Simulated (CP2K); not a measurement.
# BrCl (SMILES ClBr): AM1, part 2 of 2

CP2K 2026.2. The steps go on from the part before.

## (3) The doublet anion, same level

The input, qs.inp:

```
&GLOBAL
    PROJECT qs
    RUN_TYPE ENERGY
    PRINT_LEVEL MEDIUM
&END GLOBAL
&FORCE_EVAL
    METHOD QUICKSTEP
    &DFT
        CHARGE -1
        MULTIPLICITY 2
        UKS T
        &QS
            METHOD AM1
            EPS_DEFAULT 1.0E-10
            &SE
                &COULOMB
                    CUTOFF [angstrom] 50
                    RC_RANGE [angstrom] 0
                &END COULOMB
                &EXCHANGE
                    CUTOFF [angstrom] 50
                    RC_RANGE [angstrom] 0
                &END EXCHANGE
            &END SE
        &END QS
        &POISSON
            PERIODIC NONE
            POISSON_SOLVER ANALYTIC
        &END POISSON
        &SCF
            SCF_GUESS ATOMIC
            EPS_SCF 1.0E-06
            MAX_SCF 100
            &DIAGONALIZATION
                ALGORITHM STANDARD
            &END DIAGONALIZATION
            &MIXING
                METHOD DIRECT_P_MIXING
                ALPHA 0.4
            &END MIXING
        &END SCF
        &PRINT
            &MOMENTS
                PERIODIC F
                REFERENCE COM
                MAX_MOMENT 1
            &END MOMENTS
            &MO ON
                ENERGIES T
                OCCUPATION_NUMBERS T
                NDIGITS 6
                &EACH
                    QS_SCF 0
                &END EACH
                ADD_LAST NUMERIC
            &END MO
            &HIRSHFELD OFF
            &END HIRSHFELD
        &END PRINT
    &END DFT
    &SUBSYS
        &CELL
            ABC [angstrom] 8 8 10.1
            PERIODIC NONE
        &END CELL
        &COORD
            Cl     0.000000     0.000000     0.000000
            Br     0.000000     0.000000     2.136065
        &END COORD
        &TOPOLOGY
            &CENTER_COORDINATES
            &END CENTER_COORDINATES
        &END TOPOLOGY
    &END SUBSYS
&END FORCE_EVAL
```

Run with:

```bash
$ OMP_NUM_THREADS=1 cp2k.psmp qs.inp > qs.out
```

Log:

```text
CP2K| version string:                                       CP2K version 2026.2
 CP2K| Input file name                                                    qs.inp

 GLOBAL| Basis set file name                                           BASIS_SET
 GLOBAL| Potential file name                                           POTENTIAL
 GLOBAL| Coordinate file name                                      __STD_INPUT__
 GLOBAL| Method name                                                        CP2K
 GLOBAL| Project name                                                         qs
 GLOBAL| Run type                                                         ENERGY
 GLOBAL| FFT library                                                       FFTW3
 GLOBAL| Diagonalization library                                       ScaLAPACK
 GLOBAL| Global print level                                               MEDIUM
 GLOBAL| Total number of message passing processes                             1
 GLOBAL| Number of threads for this process                                    1
 GLOBAL| CPU model name                                                  UNKNOWN

 CELL| Volume [angstrom^3]:                                           646.400000
 CELL| Vector a [angstrom]:       8.000     0.000     0.000   |a| =     8.000000
 CELL| Vector b [angstrom]:       0.000     8.000     0.000   |b| =     8.000000
 CELL| Vector c [angstrom]:       0.000     0.000    10.100   |c| =    10.100000
 CELL| Angle (b,c), alpha [degree]:                                    90.000000
 CELL| Angle (a,c), beta  [degree]:                                    90.000000
 CELL| Angle (a,b), gamma [degree]:                                    90.000000
 CELL| Numerically orthorhombic:                                             YES
 CELL| Periodicity                                                          NONE

 GENERATE|  Preliminary Number of Bonds generated:                             0
 GENERATE|  Achieved consistency in connectivity generation.

                                   2008 - 2015

 SEMIEMPIRICAL|                             Coulomb Integral cutoff/taper values
 SEMIEMPIRICAL| Cutoff [a.u.]                                             94.486
 SEMIEMPIRICAL| Taper  [a.u.]                                             94.486
 SEMIEMPIRICAL| Range  [a.u.]                                              0.000

 SEMIEMPIRICAL|                            Exchange Integral cutoff/taper values
 SEMIEMPIRICAL| Cutoff [a.u.]                                             94.486
 SEMIEMPIRICAL| Taper  [a.u.]                                             94.486
 SEMIEMPIRICAL| Range  [a.u.]                                              0.000

 ATOMIC KIND INFORMATION

  1. Atomic kind: Cl                                    Number of atoms:       1

     Orbital Basis Set                                           Chlorine_STO-6G

       Number of orbital shell sets:                                           2
       Number of orbital shells:                                               2
       Number of primitive Cartesian functions:                               12
       Number of Cartesian basis functions:                                    4
       Number of spherical basis functions:                                    4
       Norm type:                                                              2

     AE Potential information for                                       Chlorine
       Gaussian exponent of the core charge distribution:               2.040608
       Electronic configuration (s p d ...):                       2   5   0   0

  2. Atomic kind: Br                                    Number of atoms:       1

     Orbital Basis Set                                            Bromine_STO-6G

       Number of orbital shell sets:                                           2
       Number of orbital shells:                                               2
       Number of primitive Cartesian functions:                               12
       Number of Cartesian basis functions:                                    4
       Number of spherical basis functions:                                    4
       Norm type:                                                              2

     AE Potential information for                                        Bromine
       Gaussian exponent of the core charge distribution:               1.538935
       Electronic configuration (s p d ...):                       2   5   0   0

 MOLECULE KIND INFORMATION

 All atoms are their own molecule, skipping detailed information

 TOTAL NUMBERS AND MAXIMUM NUMBERS

  Total number of            - Atomic kinds:                                   2
                             - Atoms:                                          2
                             - Shell sets:                                     4
                             - Shells:                                         4
                             - Primitive Cartesian functions:                 24
                             - Cartesian basis functions:                      8
                             - Spherical basis functions:                      8

  Maximum angular momentum of the orbital basis functions:                     1

 MODULE QUICKSTEP: ATOMIC COORDINATES IN ANGSTROM

   Atom Kind Element         X             Y             Z       Z(eff)     Mass
      1    1 Cl   17      4.000000      4.000000      3.981968   7.0000  35.4530
      2    2 Br   35      4.000000      4.000000      6.118032   7.0000  79.9040

 SCF PARAMETERS         Density guess:                                    ATOMIC
                        --------------------------------------------------------
                        max_scf:                                             100
                        max_scf_history:                                       0
                        max_diis:                                              4
                        --------------------------------------------------------
                        eps_scf:                                        1.00E-06
                        eps_scf_history:                                0.00E+00
                        eps_diis:                                       1.00E-01
                        eps_eigval:                                     1.00E-05
                        --------------------------------------------------------
                        level_shift [a.u.]:                             0.000000
                        --------------------------------------------------------
                        Mixing method:                           DIRECT_P_MIXING
                        --------------------------------------------------------
                        No outer SCF

 PW_GRID| Information for grid number                                          1
 PW_GRID| Cutoff [a.u.]                                                      1.0
 PW_GRID| spherical cutoff:                                                   NO
 PW_GRID|   Bounds   1             -4       3                Points:           8
 PW_GRID|   Bounds   2             -4       3                Points:           8
 PW_GRID|   Bounds   3             -4       4                Points:           9
 PW_GRID| Volume element (a.u.^3)   7.573         Volume (a.u.^3)      4362.1235
 PW_GRID| Grid span                                                    FULLSPACE

 POISSON| Solver                                                        ANALYTIC
 POISSON| Periodicity                                                       NONE

 Extrapolation method: initial_guess

 Spin 1

 Number of electrons:                                                          8
 Number of occupied orbitals:                                                  8
 Number of molecular orbitals:                                                 8

 Spin 2

 Number of electrons:                                                          7
 Number of occupied orbitals:                                                  7
 Number of molecular orbitals:                                                 7

 Number of orbital functions:                                                  8
 Number of independent orbital functions:                                      8

 SCF WAVEFUNCTION OPTIMIZATION

  Step     Update method      Time    Convergence         Total energy    Change
  ------------------------------------------------------------------------------
     1 P_Mix/Diag. 0.40E+00    0.0     0.48952119       -26.3093020023 -2.63E+01
     2 P_Mix/Diag. 0.40E+00    0.0     0.29260645       -26.4664695123 -1.57E-01
     3 P_Mix/Diag. 0.40E+00    0.0     0.17485083       -26.5836691861 -1.17E-01
     4 P_Mix/Diag. 0.40E+00    0.0     0.10442786       -26.6622676362 -7.86E-02
     5 P_Mix/Diag. 0.40E+00    0.0     0.06232119       -26.7124223548 -5.02E-02
     6 DIIS/Diag.  0.11E-02    0.0     0.03698157       -26.7436007993 -3.12E-02
     7 DIIS/Diag.  0.73E-03    0.0     0.00171370       -26.7919207522 -4.83E-02
     8 DIIS/Diag.  0.60E-03    0.0     0.00809175       -26.7919212490 -4.97E-07
     9 DIIS/Diag.  0.69E-02    0.0     0.00935319       -26.7917818132  1.39E-04
    10 DIIS/Diag.  0.38E-03    0.0     0.00048640       -26.7919218977 -1.40E-04
    11 DIIS/Diag.  0.31E-06    0.0     0.00000106       -26.7919223325 -4.35E-07
    12 DIIS/Diag.  0.14E-07    0.0     0.00000024       -26.7919223325 -4.05E-13

  *** SCF run converged in    12 steps ***

  Core-core repulsion energy [eV]:                            304.80205431280558
  Core Hamiltonian energy [eV]:                             -1269.96247737644012
  Two-electron integral energy [eV]:                          472.23028043835779
  Electronic energy [eV]:                                   -1033.84733715726111

  Total energy [eV]:                                         -729.04528284445564

  Atomic reference energy [eV]:                               726.92932133778834
  Heat of formation [kcal/mol]:                               -48.79523540099635

 MO| ALPHA EIGENVALUES AND OCCUPATION NUMBERS
 MO|
 MO|  Index      Eigenvalue [a.u.]        Eigenvalue [eV]             Occupation
 MO|      1              -1.062067             -28.900318               1.000000
 MO|      2              -0.856358             -23.302697               1.000000
 MO|      3              -0.336040              -9.144105               1.000000
 MO|      4              -0.228857              -6.227505               1.000000
 MO|      5              -0.228857              -6.227505               1.000000
 MO|      6              -0.133265              -3.626329               1.000000
 MO|      7              -0.133265              -3.626329               1.000000
 MO|      8              -0.064827              -1.764022               1.000000
 MO| Sum:                                                               8.000000
 MO| E(Fermi):           -0.064827 a.u.         -1.764022 eV

 MO| BETA EIGENVALUES AND OCCUPATION NUMBERS
 MO|
 MO|  Index      Eigenvalue [a.u.]        Eigenvalue [eV]             Occupation
 MO|      1              -1.024664             -27.882529               1.000000
 MO|      2              -0.808413             -21.998040               1.000000
 MO|      3              -0.265666              -7.229126               1.000000
 MO|      4              -0.218342              -5.941379               1.000000
 MO|      5              -0.218342              -5.941379               1.000000
 MO|      6              -0.116994              -3.183579               1.000000
 MO|      7              -0.116994              -3.183579               1.000000
 MO| Sum:                                                               7.000000
 MO| E(Fermi):           -0.116994 a.u.         -3.183579 eV

 POPULATION ANALYSIS

 # Atom  Element  Kind  Atomic population (alpha,beta)   Net charge  Spin moment
      1     Cl       1           4.000000     3.557822    -0.557822     0.442178
      2     Br       2           4.000000     3.442178    -0.442178     0.557822
 # Total charge and spin         8.000000     7.000000    -1.000000

 SE_DIPOLE| Dipole type                                             non-periodic
 SE_DIPOLE| Moment [a.u.]          -0.00000000      -0.00000000      -0.92210139
 SE_DIPOLE| Moment [Debye]         -0.00000000      -0.00000000      -2.34374772
 SE_DIPOLE| Derivative [a.u.]       0.00000000       0.00000000       0.00000000

 ENERGY| Total FORCE_EVAL ( QS ) energy [hartree]            -26.791922332490998

 MEMORY| Estimated peak process memory [MiB]                                 138

 -------------------------------------------------------------------------------
 ----                             MULTIGRID INFO                            ----
 -------------------------------------------------------------------------------
 total grid count     :           600              cutoff [a.u.]            1.00

 -------------------------------------------------------------------------------
 -                                                                             -
 -                                T I M I N G                                  -
 -                                                                             -
 -------------------------------------------------------------------------------
 SUBROUTINE                       CALLS  ASD         SELF TIME        TOTAL TIME
                                MAXIMUM       AVERAGE  MAXIMUM  AVERAGE  MAXIMUM
 CP2K                                 1  1.0    0.002    0.002    0.020    0.020
 qs_energies                          1  2.0    0.000    0.000    0.015    0.015
 scf_env_do_scf                       1  3.0    0.000    0.000    0.014    0.014
 scf_env_do_scf_inner_loop           12  4.0    0.000    0.000    0.014    0.014
 qs_scf_new_mos                      12  5.0    0.000    0.000    0.010    0.010
 calculate_dm_sparse                 24  6.0    0.000    0.000    0.006    0.006
 cp_dbcsr_plus_fm_fm_t               24  7.0    0.000    0.000    0.006    0.006
 dbcsr_multiply_generic              24  8.0    0.000    0.000    0.005    0.005
 qs_ks_update_qs_env                 12  5.0    0.000    0.000    0.003    0.003
 rebuild_ks_matrix                   12  6.0    0.000    0.000    0.003    0.003
 build_se_fock_matrix                12  7.0    0.000    0.000    0.003    0.003
 build_fock_matrix_coulomb           12  8.0    0.000    0.000    0.003    0.003
 make_m2s                            48  9.0    0.000    0.000    0.002    0.002
 qs_init_subsys                       1  2.0    0.000    0.000    0.002    0.002
 dbcsr_finalize                     259  9.3    0.000    0.000    0.002    0.002
 -------------------------------------------------------------------------------

 -------------------------------------------------------------------------------
```

Wall time 0.2 s (1 thread of Arm Neoverse V2, shared host).

## (4) Outcome

This closing draws on all 2 parts.

At AM1:

| quantity | value |
| --- | --- |
| singlet BrCl: total energy | -26.72850 Eh |
| singlet BrCl: dipole moment | 0.53 D |
| singlet BrCl: HOMO energy | -11.33 eV |
| singlet BrCl: heat of formation | -9.0 kcal/mol |
| doublet anion: total energy | -26.79192 Eh |
| doublet anion: HOMO energy (highest over α and β) | -1.76 eV |
| doublet anion: heat of formation | -48.8 kcal/mol |
| vertical electron affinity (to the doublet anion) | 1.726 eV |

At fixed nuclei the extra electron is bound by 1.73 eV (40 kcal/mol). A minimal valence basis can't be trusted even for the sign of an electron affinity. Experiment gives 0.52 D for the dipole moment (NIST CCCBDB), so the computed value is within 0.01 D.
